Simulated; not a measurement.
# SrO: single points about a listed cell

Aim: see how energy, forces, stress and gap of SrO answer to further strains and shifts, distortions that keep the symmetry, other functionals. Nothing is relaxed unless a step says so.

Program: an electronic-structure code. Level of theory: DFT PBEsol, scalar-relativistic, plane waves, PAW. These are calculated values, not measurements.

## Step 1: The starting structure

Symmetry: P6_3/mmc, No. 194, hexagonal system. The conventional cell has a = 3.553 Å, b = 3.553 Å, c = 6.217 Å, α = 90.00°, β = 90.00°, γ = 120.00°. Sr (site symmetry -6m2) is surrounded by 6 O at 2.57 Å. O (site symmetry -3m) is surrounded by 6 Sr at 2.57 Å.

Coordinates:

```
CELL_PARAMETERS angstrom
3.55329 0.00000 0.00000
-1.77664 3.07724 0.00000
0.00000 0.00000 6.21730
ATOMIC_POSITIONS crystal
Sr 0.33333 0.66667 0.25000
Sr 0.66667 0.33333 0.75000
O 0.00000 0.00000 0.00000
O 0.00000 0.00000 0.50000
```

The structure comes from the Materials Project (structure only).

## Step 2: A change within the space group

Against the listed cell: strain xx, yy, zz, yz, xz, xy = +2.4, +2.4, -0.6, +0.0, +0.0, +0.0 %.

The input, input.yaml:

```yaml
crystal:
  lattice:
    - [3.640165984, 0.0, 0.0]
    - [-1.820082992, 3.1524762162, 0.0]
    - [0.0, 0.0, 6.1827979429]
  atoms:
    - { symbol: Sr, position: [0.33333333, 0.66666667, 0.25] }
    - { symbol: Sr, position: [0.66666667, 0.33333333, 0.75] }
    - { symbol: O, position: [0.0, 0.0, 0.0] }
    - { symbol: O, position: [0.0, 0.0, 0.5] }
basis:
  ecutwfc: 420
kpoints:
  mp_grid: { grid: [9, 9, 6] }
hamiltonian:
  xc: pbesol
scf:
  occupations: { method: gaussian, width: 0.02 }
output:
  forces: true
  stress: true
  eigenvalues: true
  populations: true
```

Run with:

```
$ dft run input.yaml --threads 1 --pin off --max-ram 1331MiB --backend cpu --events-out ev --progress --plain --runs-dir out
```

Standard output, shortened:

```text
Warning: RAYON_NUM_THREADS=1 ignored (pool sized by the plan → 1); use --threads N
[...]
Pseudopotentials: kind: paw
Pseudopotential: Sr, paw, valence charge 10, recommended cutoff 420 eV (normal), Sr.paw
Pseudopotential: O, paw, valence charge 6, recommended cutoff 420 eV (normal), O.paw
Functional definition: PBEsol
[...]
Crystal: 4 atoms, lattice volume = 70.951 Å³
Basis set: ecut = 420 eV, 1353 PW (Γ), exchange–correlation on 50×50×90 points (8 copies of the dense FFT grid, shifted against one another)
Bands: 20, of which v1, the nominal top of the filled ones, is band 16 counted from 1 (15 counted from 0)
Symmetry: 24 space group operations
Space group: P63/mmc (ITA 194), of the structure as read, at distance tolerance 4.1e-5 Å
k-points: 48 of 486
[...]
SCF iter   1: F=—  HF=-8111.828233 eV  |F-HF|=—  |Δ(HF+E_count)|=         —  Δρ=1.27e-2  dr2=1.08e-1  ethr=1.77e-3  ⟨swp⟩=9.8  Hψ=6363  notcnv=0
[...]
SCF iter   7: F=-8111.805905 eV  HF=-8111.805905 eV  |F-HF|=2.45e-9  |Δ(HF+E_count)|=   8.77e-8  Δρ=2.18e-6  dr2=2.42e-9  ethr=3.13e-10  ⟨swp⟩=6.4  Hψ=4787  notcnv=0
[...]
SCF converged after 7 iterations
Free energy (F): -8111.805905 eV
[...]
E sigma→0 (E₀):  -8111.805905 eV
Fermi energy:    9.232880 eV
[...]
--- Forces (eV/Å), atoms counted from 1 ---
  atom   1  Sr     0.00000000     0.00000000     0.00000000
  atom   2  Sr    -0.00000000    -0.00000000     0.00000000
  atom   3  O     -0.00000000    -0.00000000    -0.00000000
  atom   4  O     -0.00000000    -0.00000000     0.00000000
[...]
--- Stress (GPa, compression-positive) ---
       -6.628276       0.000000       0.000000
        0.000000      -6.628276       0.000000
        0.000000       0.000000      -2.541747
  P = ⅓ Tr σ = -5.2661 GPa (-52.661 kbar)
--- Band table (eV; the first three rows and the last of 48) ---
  k-point 0: bands = ["-25.0424", "-24.9407", "-8.9848", "-7.5254", "-6.7929", "-6.7929", "-6.7324", "-6.7324", "-6.7310", "-5.3535", "5.1756", "6.8021", "6.8021", "7.0668", "7.0668", "7.9583", "10.5075", "12.6720", "13.0755", "13.9305"]
[...]
--- Löwdin populations: 4 sites ---
  site symbol       q [e]
     0     Sr      8.3634
     1     Sr      8.3634
     2      O      7.3105
     3      O      7.3105
  spilling = 0.020376 (of n_electrons = 32.000000)
```

Run time: 12 s. Hardware: 1 thread of an x86-64 CPU, shared host; peak memory 0.35 GiB.

Per atom:

| atom | Löwdin electrons |
| --- | --- |
| Sr1 | 8.36 |
| Sr2 | 8.36 |
| O3 | 7.31 |
| O4 | 7.31 |

The Löwdin counts miss 0.65 of the 32 electrons, which the atomic orbitals do not span, so they are no charges.

## Step 3: Changed: ecutrho_ratio 8, mp_grid.grid [3, 3, 2], dr2_threshold 1.0e-09

input.yaml, as its differences from that of step 2:

```diff
@@ -12,4 +12,5 @@
   ecutwfc: 420
+  ecutrho_ratio: 8
 kpoints:
-  mp_grid: { grid: [9, 9, 6] }
+  mp_grid: { grid: [3, 3, 2] }
 hamiltonian:
@@ -18,6 +19,6 @@
   occupations: { method: gaussian, width: 0.02 }
+  convergence: { dr2_threshold: 1.0e-09 }
 output:
   forces: true
+  eigenvalues: true
   stress: true
-  eigenvalues: true
-  populations: true
```

Run with:

```
$ dft run input.yaml --threads 1 --pin off --max-ram 1331MiB --backend cpu --events-out ev --progress --plain --runs-dir out
```

Standard output, shortened:

```text
Warning: output.stress: scf.convergence.dr2_threshold = 1e-9 eV is looser than the 4e-10 eV advised for a printed stress (1e-10 eV for each atom of the cell: 4). What an SCF threshold leaves in a stress goes as its square root, and in the free energy as the threshold itself, and one [...]
Warning: RAYON_NUM_THREADS=1 ignored (pool sized by the plan → 1); use --threads N
[...]
Pseudopotentials: kind: paw
Pseudopotential: Sr, paw, valence charge 10, recommended cutoff 420 eV (normal), Sr.paw
Pseudopotential: O, paw, valence charge 6, recommended cutoff 420 eV (normal), O.paw
Functional definition: PBEsol
[...]
Crystal: 4 atoms, lattice volume = 70.951 Å³
Basis set: ecut = 420 eV, 1353 PW (Γ), exchange–correlation on 72×72×120 points (8 copies of the dense FFT grid, shifted against one another)
Bands: 20, of which v1, the nominal top of the filled ones, is band 16 counted from 1 (15 counted from 0)
Symmetry: 24 space group operations
Space group: P63/mmc (ITA 194), of the structure as read, at distance tolerance 4.1e-5 Å
k-points: 6 of 18
[...]
SCF iter   1: F=—  HF=-8111.806804 eV  |F-HF|=—  |Δ(HF+E_count)|=         —  Δρ=1.19e-2  dr2=9.21e-2  ethr=1.77e-3  ⟨swp⟩=9.8  Hψ=790  notcnv=0
[...]
SCF iter   8: F=-8111.786984 eV  HF=-8111.786984 eV  |F-HF|=1.46e-11  |Δ(HF+E_count)|=   2.84e-9  Δρ=4.46e-7  dr2=9.76e-11  ethr=3.13e-12  ⟨swp⟩=5.2  Hψ=531  notcnv=0
[...]
SCF converged after 8 iterations
Free energy (F): -8111.786984 eV
[...]
E sigma→0 (E₀):  -8111.786984 eV
Fermi energy:    9.244109 eV
[...]
--- Forces (eV/Å), atoms counted from 1 ---
  atom   1  Sr     0.00000000    -0.00000000     0.00000000
  atom   2  Sr     0.00000000     0.00000000     0.00000000
  atom   3  O     -0.00000000     0.00000000     0.00000000
  atom   4  O      0.00000000     0.00000000    -0.00000000
[...]
--- Stress (GPa, compression-positive) ---
       -6.682059       0.000000       0.000000
        0.000000      -6.682059       0.000000
        0.000000       0.000000      -2.558729
  P = ⅓ Tr σ = -5.3076 GPa (-53.076 kbar)
--- Band table (eV; the first three rows and the last of 6) ---
  k-point 0: bands = ["-25.0450", "-24.9434", "-8.9777", "-7.5087", "-6.7954", "-6.7954", "-6.7350", "-6.7350", "-6.7332", "-5.3451", "5.1871", "6.8158", "6.8158", "7.0819", "7.0819", "7.9749", "10.5133", "12.6796", "13.0766", "13.9305"]
[...]
```

Wall time 4.2 s (1 thread of an x86-64 CPU, shared host); peak memory 0.35 GiB.

| run | ending | energy change | pressure (GPa) | gap (eV) | force (eV/Å) | cycles | time |
| --- | --- | --- | --- | --- | --- | --- | --- |
| step 2 | converged | 0 | -5.3 | 2.55 | 0.00 | 7 | 12 s |
| variant | converged | +4.7 meV/atom | -5.3 | 2.54 | 0.00 | 8 | 4.2 s |

Changing the numerical grids, k-point mesh and convergence setting moves the energy by +4.7 meV/atom. Of the settings changed, the mesh is the one that moves energies this far. Cost: 8 SCF cycles against 7, 4.2 s against 12 s. The variant is not converged in its settings.

## Step 4: A change within the space group

The change: strain xx, yy, zz, yz, xz, xy = +1.9, +1.9, -1.1, +0.0, +0.0, +0.0 %.

input.yaml, as its differences from that of step 2:

```diff
@@ -2,5 +2,5 @@
   lattice:
-    - [3.640165984, 0.0, 0.0]
-    - [-1.820082992, 3.1524762162, 0.0]
-    - [0.0, 0.0, 6.1827979429]
+    - [3.621973149, 0.0, 0.0]
+    - [-1.8109865745, 3.1367207589, 0.0]
+    - [0.0, 0.0, 6.1509653465]
   atoms:
@@ -22,2 +22 @@
   eigenvalues: true
-  populations: true
```

Run with:

```
$ dft run input.yaml --threads 1 --pin off --max-ram 1331MiB --backend cpu --events-out ev --progress --plain --runs-dir out
```

Standard output, shortened:

```text
Warning: RAYON_NUM_THREADS=1 ignored (pool sized by the plan → 1); use --threads N
[...]
Pseudopotentials: kind: paw
Pseudopotential: Sr, paw, valence charge 10, recommended cutoff 420 eV (normal), Sr.paw
Pseudopotential: O, paw, valence charge 6, recommended cutoff 420 eV (normal), O.paw
Functional definition: PBEsol
[...]
Crystal: 4 atoms, lattice volume = 69.882 Å³
Basis set: ecut = 420 eV, 1329 PW (Γ), exchange–correlation on 50×50×90 points (8 copies of the dense FFT grid, shifted against one another)
Bands: 20, of which v1, the nominal top of the filled ones, is band 16 counted from 1 (15 counted from 0)
Symmetry: 24 space group operations
Space group: P63/mmc (ITA 194), of the structure as read, at distance tolerance 4.1e-5 Å
k-points: 48 of 486
[...]
SCF iter   1: F=—  HF=-8111.860411 eV  |F-HF|=—  |Δ(HF+E_count)|=         —  Δρ=1.27e-2  dr2=1.06e-1  ethr=1.77e-3  ⟨swp⟩=9.7  Hψ=6416  notcnv=0
[...]
SCF iter   7: F=-8111.837488 eV  HF=-8111.837488 eV  |F-HF|=1.34e-9  |Δ(HF+E_count)|=   8.61e-8  Δρ=2.80e-6  dr2=3.53e-9  ethr=3.13e-10  ⟨swp⟩=6.3  Hψ=4714  notcnv=0
[...]
SCF converged after 7 iterations
Free energy (F): -8111.837488 eV
[...]
E sigma→0 (E₀):  -8111.837488 eV
Fermi energy:    9.442857 eV
[...]
--- Forces (eV/Å), atoms counted from 1 ---
  atom   1  Sr     0.00000000    -0.00000000    -0.00000000
  atom   2  Sr    -0.00000000     0.00000000     0.00000000
  atom   3  O      0.00000000     0.00000000    -0.00000000
  atom   4  O      0.00000000    -0.00000000     0.00000000
[...]
--- Stress (GPa, compression-positive) ---
       -5.673329       0.000000      -0.000000
        0.000000      -5.673329      -0.000000
       -0.000000      -0.000000      -1.327137
  P = ⅓ Tr σ = -4.2246 GPa (-42.246 kbar)
--- Band table (eV; the first three rows and the last of 48) ---
  k-point 0: bands = ["-24.8278", "-24.7187", "-8.8636", "-7.3859", "-6.5654", "-6.5654", "-6.5036", "-6.5028", "-6.5028", "-5.1171", "5.3057", "6.9465", "6.9465", "7.2137", "7.2137", "8.1285", "10.7572", "12.8776", "13.2641", "14.1334"]
[...]
```

Run time: 9.9 s. Hardware: 1 thread of an x86-64 CPU, shared host; peak memory 0.36 GiB.

## Step 5: A distortion of lower symmetry

Against the listed cell: strain xx, yy, zz, yz, xz, xy = -3.8, -3.8, -2.3, +0.0, +0.0, +0.0 %; atoms moved by 0.03 Å root mean square, at most 0.04 Å.

The input, input.yaml:

```yaml
crystal:
  lattice:
    - [3.4166286303, 0.0, 0.0]
    - [-1.7083143151, 2.9588871891, 0.0]
    - [0.0, 0.0, 6.0714460286]
  atoms:
    - { symbol: Sr, position: [0.33333333, 0.66666667, 0.25] }
    - { symbol: Sr, position: [0.66666667, 0.33333333, 0.75] }
    - { symbol: O, position: [0.0, 0.0, 0.0068239235] }
    - { symbol: O, position: [0.0, 0.0, 0.4931760765] }
basis:
  ecutwfc: 420
kpoints:
  mp_grid: { grid: [9, 9, 6] }
hamiltonian:
  xc: pbesol
scf:
  occupations: { method: gaussian, width: 0.02 }
output:
  forces: true
  stress: true
  eigenvalues: true
```

Run with:

```
$ dft run input.yaml --threads 1 --pin off --max-ram 1331MiB --backend cpu --events-out ev --progress --plain --runs-dir out
```

Standard output, shortened:

```text
Warning: RAYON_NUM_THREADS=1 ignored (pool sized by the plan → 1); use --threads N
[...]
Pseudopotentials: kind: paw
Pseudopotential: Sr, paw, valence charge 10, recommended cutoff 420 eV (normal), Sr.paw
Pseudopotential: O, paw, valence charge 6, recommended cutoff 420 eV (normal), O.paw
Functional definition: PBEsol
[...]
Crystal: 4 atoms, lattice volume = 61.379 Å³
Basis set: ecut = 420 eV, 1173 PW (Γ), exchange–correlation on 48×48×90 points (8 copies of the dense FFT grid, shifted against one another)
Bands: 20, of which v1, the nominal top of the filled ones, is band 16 counted from 1 (15 counted from 0)
Symmetry: 12 space group operations
Space group: P-6m2 (ITA 187), of the structure as read, at distance tolerance 3.9e-5 Å
k-points: 48 of 486 (time reversal used)
[...]
SCF iter   7: F=-8111.771648 eV  HF=-8111.771648 eV  |F-HF|=4.33e-10  |Δ(HF+E_count)|=   3.73e-9  Δρ=3.87e-6  dr2=4.92e-9  ethr=3.13e-10  ⟨swp⟩=6.2  Hψ=4732  notcnv=0
[...]
SCF converged after 7 iterations
Free energy (F): -8111.771648 eV
[...]
E sigma→0 (E₀):  -8111.771648 eV
Fermi energy:    11.045344 eV
[...]
--- Forces (eV/Å), atoms counted from 1 ---
  atom   1  Sr     0.00000000    -0.00000000     0.00000000
  atom   2  Sr     0.00000000     0.00000000     0.00000000
  atom   3  O      0.00000000    -0.00000000    -0.63536094
  atom   4  O      0.00000000    -0.00000000     0.63536094
[...]
--- Stress (GPa, compression-positive) ---
        8.447356       0.000000       0.000000
        0.000000       8.447356       0.000000
        0.000000       0.000000       6.455368
  P = ⅓ Tr σ = 7.7834 GPa (77.834 kbar)
--- Band table (eV; the first three rows and the last of 48) ---
  k-point 0: bands = ["-23.0963", "-22.6846", "-7.8575", "-6.0830", "-4.6578", "-4.6578", "-4.5637", "-4.2817", "-4.2817", "-2.8435", "6.5430", "8.4151", "8.4151", "8.6442", "8.6442", "9.5164", "13.0902", "14.4441", "14.9526", "15.9184"]
[...]
```

It took 13 s on 1 thread of an x86-64 CPU, shared host; peak memory 0.37 GiB.

(Part 1 of 2 ends here.)
